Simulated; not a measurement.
**Si₂Ge₂H₁₀: one molecule under many settings**

How do the results and run time of Si₂Ge₂H₁₀ respond when the settings are drawn wide?

Method: the settings change from run to run; program: unnamed code, Gaussian basis.

**1. The molecule**

The structure was relaxed beforehand with PBE0-D4 in a triple-zeta def2 set.

SMILES `[SiH3][SiH2][GeH2][GeH3]`, 14 atoms, charge 0, spin multiplicity 1.

Atoms are counted from 1 here; the program's logs count them from 0.

Bond lengths: Si1–Si2 2.337 Å, Si1–H5 1.488 Å, Si1–H6 1.488 Å, Si1–H7 1.488 Å, Si2–Ge3 2.380 Å, Si2–H8 1.490 Å, Si2–H9 1.490 Å, Ge3–Ge4 2.424 Å, Ge3–H10 1.540 Å, Ge3–H11 1.541 Å, Ge4–H12 1.538 Å, Ge4–H13 1.538 Å, Ge4–H14 1.537 Å. Angles: Si2–Si1–H5 109.4°, Si2–Si1–H6 111.5°, Si2–Si1–H7 109.8°, H5–Si1–H6 108.8°, H5–Si1–H7 108.5°, H6–Si1–H7 108.8°, Si1–Si2–Ge3 109.5°, Si1–Si2–H8 109.5°, Si1–Si2–H9 110.3°, Ge3–Si2–H8 108.7°, Ge3–Si2–H9 110.5°, H8–Si2–H9 108.3°, Si2–Ge3–Ge4 110.2°, Si2–Ge3–H10 110.7°, Si2–Ge3–H11 109.6°, Ge4–Ge3–H10 109.6°, Ge4–Ge3–H11 108.9°, H10–Ge3–H11 107.8° and more.

**2. PBE0-DH/cc-pVDZ**

in.yaml

```yaml
crystal:
  periodic: [false, false, false]
  atoms:
    - {symbol: Si, position_ang: [-1.361426, 1.883957, -0.518642]}
    - {symbol: Si, position_ang: [-0.258679, 0.974973, 1.330296]}
    - {symbol: Ge, position_ang: [1.431856, -0.527120, 0.587399]}
    - {symbol: Ge, position_ang: [0.477219, -2.194847, -0.889983]}
    - {symbol: H, position_ang: [-2.011718, 0.791773, -1.292053]}
    - {symbol: H, position_ang: [-2.402354, 2.862867, -0.105048]}
    - {symbol: H, position_ang: [-0.382070, 2.570697, -1.403318]}
    - {symbol: H, position_ang: [-1.232361, 0.222255, 2.169565]}
    - {symbol: H, position_ang: [0.336216, 2.057994, 2.162171]}
    - {symbol: H, position_ang: [2.106743, -1.223943, 1.784076]}
    - {symbol: H, position_ang: [2.517849, 0.253778, -0.176871]}
    - {symbol: H, position_ang: [-0.677702, -2.925010, -0.184591]}
    - {symbol: H, position_ang: [-0.076231, -1.516106, -2.153840]}
    - {symbol: H, position_ang: [1.532668, -3.231257, -1.309162]}
basis:
  gaussian: {orbitals: cc-pVDZ}
hamiltonian: {xc: {name: PBE0-DH}}
output: {forces: true}
```

The run is started by

```sh
$ dft run in.yaml --threads 4 --pin off --events-out ev --progress --plain --max-ram 11315MiB
```

The program printed, cut to the lines that bear on the results:

```text
Functional definition: PBE0-DH
  name "PBE0-DH"
  cite "Brémond & Adamo, J. Chem. Phys. 135, 024106 (2011) doi:10.1063/1.3604569"
  cite "Perdew, Burke & Ernzerhof, Phys. Rev. Lett. 77, 3865 (1996) doi:10.1103/PhysRevLett.77.3865"
[...]
1449 factors; integrals over basis functions are off by at most 1.0e-3 eV
[...]
mean field -128922.10010082 eV, -4737.7997921669 hartree, gradient 9.5e-6 eV, S^2 0.000000; 0 other end points of the search recorded, 0 dependent functions left out
28 core orbitals not correlated: weight in the atoms' cores, before any rotation towards them, 1.000 or more for the frozen orbitals, at most 0.000 for the correlated occupied ones
reference -128922.10012723 eV, -4737.7997931376 hartree; 23, 23 occupied and 89, 89 virtual orbitals, 1449 factors
second order -15.74593100 eV of doubles, -0.00000000 eV of singles
[...]
Total energy: -128924.06836860 eV, -4737.8721246740 hartree
Atom 0 at    -1.361426     1.883957    -0.518642 Å, force    -0.006033     0.014806     0.006592 eV/Å
Atom 1 at    -0.258679     0.974973     1.330296 Å, force     0.048412    -0.034718    -0.028800 eV/Å
Atom 2 at     1.431856    -0.527120     0.587399 Å, force     0.079303    -0.051917    -0.014126 eV/Å
Atom 3 at     0.477219    -2.194847    -0.889983 Å, force    -0.002563    -0.034579    -0.017328 eV/Å
Atom 4 at    -2.011718     0.791773    -1.292053 Å, force    -0.051866    -0.083521    -0.057422 eV/Å
Atom 5 at    -2.402354     2.862867    -0.105048 Å, force    -0.078290     0.073445     0.039318 eV/Å
Atom 6 at    -0.382070     2.570697    -1.403318 Å, force     0.077712     0.052126    -0.065239 eV/Å
Atom 7 at    -1.232361     0.222255     2.169565 Å, force    -0.076369    -0.057920     0.060803 eV/Å
Atom 8 at     0.336216     2.057994     2.162171 Å, force     0.047919     0.082777     0.058395 eV/Å
Atom 9 at     2.106743    -1.223943     1.784076 Å, force    -0.026070     0.021621    -0.032878 eV/Å
Atom 10 at     2.517849     0.253778    -0.176871 Å, force    -0.035017    -0.018921     0.019415 eV/Å
Atom 11 at    -0.677702    -2.925010    -0.184591 Å, force     0.032354     0.021669    -0.017564 eV/Å
Atom 12 at    -0.076231    -1.516106    -2.153840 Å, force     0.016931    -0.017838     0.034001 eV/Å
Atom 13 at     1.532668    -3.231257    -1.309162 Å, force    -0.026423     0.032971     0.014833 eV/Å
Dipole moment:     0.001638     0.016076     0.024405 e Å
```

Run time: 12 s. Hardware: 4 threads of Arm Neoverse V2, shared host.

Largest force 0.114 eV/Å, dipole 0.14 D.

**3. revPBE/6-31G***

Options: charge +1, multiplicity 2, the search for lower states set to off.

Edit in.yaml of step 2 so:

```diff
@@ -18,4 +18,6 @@
 basis:
-  gaussian: {orbitals: cc-pVDZ}
-hamiltonian: {xc: {name: PBE0-DH}}
-output: {forces: true}
+  gaussian: {orbitals: "6-31G*"}
+total_charge: 1
+magnetization: {spin_polarized: true, initial_magnetization: 1}
+hamiltonian: {xc: {name: revPBE}}
+scf: {lower_state_search: off}
```

Launched as before.

The program printed, cut to the lines that bear on the results:

```text
Functional definition: revPBE
  name "revPBE"
  cite "Zhang & Yang, Phys. Rev. Lett. 80, 890 (1998) doi:10.1103/PhysRevLett.80.890"
  cite "Perdew, Burke & Ernzerhof, Phys. Rev. Lett. 77, 3865 (1996) doi:10.1103/PhysRevLett.77.3865"
[...]
1586 factors; their error is unknown
[...]
mean field -128917.32758034 eV, -4737.6244052744 hartree, gradient 8.2e-6 eV, S^2 0.752739; 0 other end points of the search recorded, 0 dependent functions left out
reference -128917.32764824 eV, -4737.6244077698 hartree; 51, 50 occupied and 77, 78 virtual orbitals, 1586 factors
Total energy: -128917.32764824 eV, -4737.6244077698 hartree
Checks for a lower state left out: stability, starts, cluster_reference, orbital_swaps, neighbouring_geometries, increment
```

Run time: 2.2 s. Hardware: 4 threads of Arm Neoverse V2, shared host.

⟨S²⟩ 0.753.

**4. r2SCAN50/aug-cc-pVTZ**

Set apart from the defaults: atoms shaken by 0.15 Å.

in.yaml

```yaml
crystal:
  periodic: [false, false, false]
  atoms:
    - {symbol: Si, position_ang: [-1.357727, 1.882561, -0.660034]}
    - {symbol: Si, position_ang: [-0.116832, 0.992031, 1.168417]}
    - {symbol: Ge, position_ang: [1.543174, -0.581519, 0.920213]}
    - {symbol: Ge, position_ang: [0.417172, -2.277978, -0.974144]}
    - {symbol: H, position_ang: [-2.026994, 0.786072, -1.357047]}
    - {symbol: H, position_ang: [-2.320496, 2.879047, -0.044607]}
    - {symbol: H, position_ang: [-0.456249, 2.625149, -1.373529]}
    - {symbol: H, position_ang: [-1.113731, 0.101493, 2.508191]}
    - {symbol: H, position_ang: [0.406881, 1.952661, 2.336182]}
    - {symbol: H, position_ang: [2.252611, -1.158906, 1.873999]}
    - {symbol: H, position_ang: [2.461913, 0.270078, -0.259548]}
    - {symbol: H, position_ang: [-0.235979, -3.073321, -0.003728]}
    - {symbol: H, position_ang: [0.008728, -1.475428, -1.926204]}
    - {symbol: H, position_ang: [1.524385, -3.198620, -1.255508]}
basis:
  gaussian: {orbitals: aug-cc-pVTZ}
hamiltonian: {xc: {name: r2SCAN50}}
```

Launched as before.

The program printed, cut to the lines that bear on the results:

```text
Functional definition: r2SCAN50
  name "r2SCAN50"
  cite "Bursch, Neugebauer, Ehlert & Grimme, J. Chem. Phys. 156, 134105 (2022) doi:10.1063/5.0086040"
  cite "Furness, Kaplan, Ning, Perdew & Sun, J. Phys. Chem. Lett. 11, 8208 (2020) doi:10.1021/acs.jpclett.0c02405"
  cite "Furness, Kaplan, Ning, Perdew & Sun, J. Phys. Chem. Lett. 11, 9248 (2020) doi:10.1021/acs.jpclett.0c03077"
  parent r2scan
[...]
2438 factors; their error is unknown
[...]
mean field -128949.41732365 eV, -4738.8036815899 hartree, gradient 4.1e-5 eV, S^2 0.000000; 0 other end points of the search recorded, 0 dependent functions left out
reference -128949.41734223 eV, -4738.8036822727 hartree; 51, 51 occupied and 397, 397 virtual orbitals, 2438 factors
Total energy: -128949.41734223 eV, -4738.8036822727 hartree
```

Run time: 31 s. Hardware: 4 threads of Arm Neoverse V2, shared host; peak memory 2.1 GiB.

**5. PBEsol/def2-SVP**

Set apart from the defaults: charge -1, multiplicity 2, D3(BJ) dispersion.

in.yaml

```yaml
crystal:
  periodic: [false, false, false]
  atoms:
    - {symbol: Si, position_ang: [-1.361426, 1.883957, -0.518642]}
    - {symbol: Si, position_ang: [-0.258679, 0.974973, 1.330296]}
    - {symbol: Ge, position_ang: [1.431856, -0.527120, 0.587399]}
    - {symbol: Ge, position_ang: [0.477219, -2.194847, -0.889983]}
    - {symbol: H, position_ang: [-2.011718, 0.791773, -1.292053]}
    - {symbol: H, position_ang: [-2.402354, 2.862867, -0.105048]}
    - {symbol: H, position_ang: [-0.382070, 2.570697, -1.403318]}
    - {symbol: H, position_ang: [-1.232361, 0.222255, 2.169565]}
    - {symbol: H, position_ang: [0.336216, 2.057994, 2.162171]}
    - {symbol: H, position_ang: [2.106743, -1.223943, 1.784076]}
    - {symbol: H, position_ang: [2.517849, 0.253778, -0.176871]}
    - {symbol: H, position_ang: [-0.677702, -2.925010, -0.184591]}
    - {symbol: H, position_ang: [-0.076231, -1.516106, -2.153840]}
    - {symbol: H, position_ang: [1.532668, -3.231257, -1.309162]}
basis:
  gaussian: {orbitals: def2-SVP}
total_charge: -1
magnetization: {spin_polarized: true, initial_magnetization: 1}
hamiltonian: {xc: {name: PBEsol}, dispersion: d3bj}
```

Launched as before.

The program printed:

```text
Functional definition: PBEsol
  name "PBEsol"
  cite "Perdew et al., Phys. Rev. Lett. 100, 136406 (2008) doi:10.1103/PhysRevLett.100.136406"
  cite "Perdew, Burke & Ernzerhof, Phys. Rev. Lett. 77, 3865 (1996) doi:10.1103/PhysRevLett.77.3865"
  parent pbesol
  exchange = pbesol_x
  correlation = pbesol_c
1674 factors; their error is unknown
mean field evaluation 1: about -128793.8368 eV, gradient 2.6e1 eV
mean field evaluation 2: about -128792.4174 eV, gradient 3.3e1 eV
mean field evaluation 4: about -128795.6230 eV, gradient 5.8e0 eV
mean field evaluation 8: about -128796.1034 eV, gradient 2.1e-1 eV
mean field evaluation 16: about -128795.9715 eV, gradient 3.4e-3 eV
mean field evaluation 32: about -128795.2133 eV, gradient 4.2e0 eV
mean field evaluation 64: about -128795.9383 eV, gradient 2.5e-5 eV
mean field -128795.97150687 eV, -4733.1646518323 hartree, gradient 7.5e-6 eV, S^2 0.751647; 10 other end points of the search recorded, 0 dependent functions left out
reference -128795.97156039 eV, -4733.1646537991 hartree; 52, 51 occupied and 98, 99 virtual orbitals, 1674 factors
Total energy: -128796.15706029 eV, -4733.1714707950 hartree
```

Run time: 20 s. Hardware: 4 threads of Arm Neoverse V2, shared host.

⟨S²⟩ 0.752.

**6. HSE06/def2-TZVP**

Set apart from the defaults: D3(BJ) dispersion.

Edit in.yaml of step 5 so:

```diff
@@ -18,5 +18,3 @@
 basis:
-  gaussian: {orbitals: def2-SVP}
-total_charge: -1
-magnetization: {spin_polarized: true, initial_magnetization: 1}
-hamiltonian: {xc: {name: PBEsol}, dispersion: d3bj}
+  gaussian: {orbitals: def2-TZVP}
+hamiltonian: {xc: {name: HSE06}, dispersion: d3bj}
```

The command is unchanged.

The program printed, cut to the lines that bear on the results:

```text
Functional definition: HSE06
  name "HSE06"
  cite "Heyd, Scuseria & Ernzerhof, J. Chem. Phys. 118, 8207 (2003) doi:10.1063/1.1564060"
  cite "Krukau, Vydrov, Izmaylov & Scuseria, J. Chem. Phys. 125, 224106 (2006) doi:10.1063/1.2404663"
  cite "Heyd & Scuseria, J. Chem. Phys. 120, 7274 (2004) doi:10.1063/1.1668634"
  cite "Ernzerhof & Perdew, J. Chem. Phys. 109, 3313 (1998) doi:10.1063/1.476928"
  cite "Perdew, Burke & Ernzerhof, Phys. Rev. Lett. 77, 3865 (1996) doi:10.1103/PhysRevLett.77.3865"
  parent pbe
[...]
  # The whole range is PBE's own exchange, as in plane waves. The composition of these papers is wPBEh.
[...]
1778 factors; their error is unknown
123 factors; integrals over basis functions are off by at most 4.5e-7 eV
[...]
mean field -128933.82630994 eV, -4738.2307224038 hartree, gradient 2.4e-5 eV, S^2 0.000000; 0 other end points of the search recorded, 0 dependent functions left out
reference -128933.82636837 eV, -4738.2307245512 hartree; 51, 51 occupied and 179, 179 virtual orbitals, 1778 factors
Total energy: -128934.13611542 eV, -4738.2421075454 hartree
```

Wall time 5.5 s (4 threads of Arm Neoverse V2, shared host); peak memory 0.79 GiB.

(Part 1 of 2 ends here.)
